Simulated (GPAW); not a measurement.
Input of a GPAW 26.7.0 run:

Contents of run.py:

```python
from ase import Atoms
from ase.dft.bandgap import bandgap
from ase.io import write
from ase.units import GPa
from gpaw import GPAW, PW, setup_paths

setup_paths.insert(0, '.')

atoms = Atoms(['Ti', 'Na', 'O', 'O', 'O'],
              cell=[[3.902333, 0.0, 0.0],
                    [0.0, 3.902333, 0.0],
                    [0.0, 0.0, 3.902333]],
              scaled_positions=[[0.5, 0.5, 0.5],
                                [0.0, 0.0, 0.0],
                                [0.0, 0.5, 0.5],
                                [0.5, 0.0, 0.5],
                                [0.5, 0.5, 0.0]],
              pbc=True)

calc = GPAW(mode=PW(800),
            xc='PBEsol',
            kpts={'size': (7, 7, 7), 'gamma': True},
            occupations={'name': 'fermi-dirac', 'width': 0.05},
            nbands=34,
            convergence={'density': 1e-05, 'energy': 1e-05},
            maxiter=150,
            txt='gpaw.txt')
atoms.calc = calc
energy = atoms.get_potential_energy()
forces = atoms.get_forces()
stress = atoms.get_stress()
calc.write('gs.gpw')
write('result.traj', atoms)
print(f'Energy: {energy:.6f} eV')
print('Forces (eV/A):')
print(forces.round(4))
print('Stress (GPa):', (stress / GPa).round(3))
print('Fermi level:', round(calc.get_fermi_level(), 4), 'eV')
print(f'Gap: {bandgap(calc)[0]:.4f} eV, direct: {bandgap(calc, direct=True)[0]:.4f} eV')

path = atoms.cell.bandpath('GXMGRX,MR', npoints=100, eps=1e-4)
bs_calc = calc.fixed_density(kpts=path, symmetry='off', nbands=49,
                             convergence={'bands': 'CBM+6.0', 'eigenstates': 1e-6}, txt='bands.txt')
bs = bs_calc.band_structure()
bs.write('bs.json')
print(f'Gap on the path: {bandgap(bs_calc)[0]:.4f} eV')
```

Potentials or basis: PAW data sets generated in the run's folder for this functional, pw.

The run is started by

```bash
$ gpaw-setup -f PBEsol Na O Ti
$ OMP_NUM_THREADS=1 python run.py
```

Q: What does it give for the pressure?

A: -5.3 GPa.

Q: Predict the band gap along the path.

A: None (metal or under the smearing width).

Levels at the corners of the path, in eV from the Fermi level:
```csv
point,band 16,band 17,band 18,band 19,band 20,band 21,band 22,band 23
Γ,-0.64,-0.15,-0.15,-0.15,2.54,2.54,2.54,4.80
X,-2.01,-1.01,-0.29,-0.29,2.59,4.24,4.24,4.80
M,-1.45,-1.45,-1.38,0.39,4.25,4.25,4.87,5.80
Γ,-0.64,-0.15,-0.15,-0.15,2.54,2.54,2.54,4.80
R,-3.80,0.41,0.41,0.41,4.89,4.89,4.89,8.37
X,-2.01,-1.01,-0.29,-0.29,2.59,4.24,4.24,4.80
M,-1.45,-1.45,-1.38,0.39,4.25,4.25,4.87,5.80
R,-3.80,0.41,0.41,0.41,4.89,4.89,4.89,8.37
```

Caveat: an odd number of electrons without spin polarisation forces a metal; a magnetic or distorted state may lie lower; semilocal functionals often make such compounds metallic where correlation or magnetic order opens a gap, which also shifts bond lengths.

The PBEsol band structure behind this (5 atoms in its input) took 3.1 min of wall time on one thread of Arm Neoverse V1. The host was shared, so the time is rough.
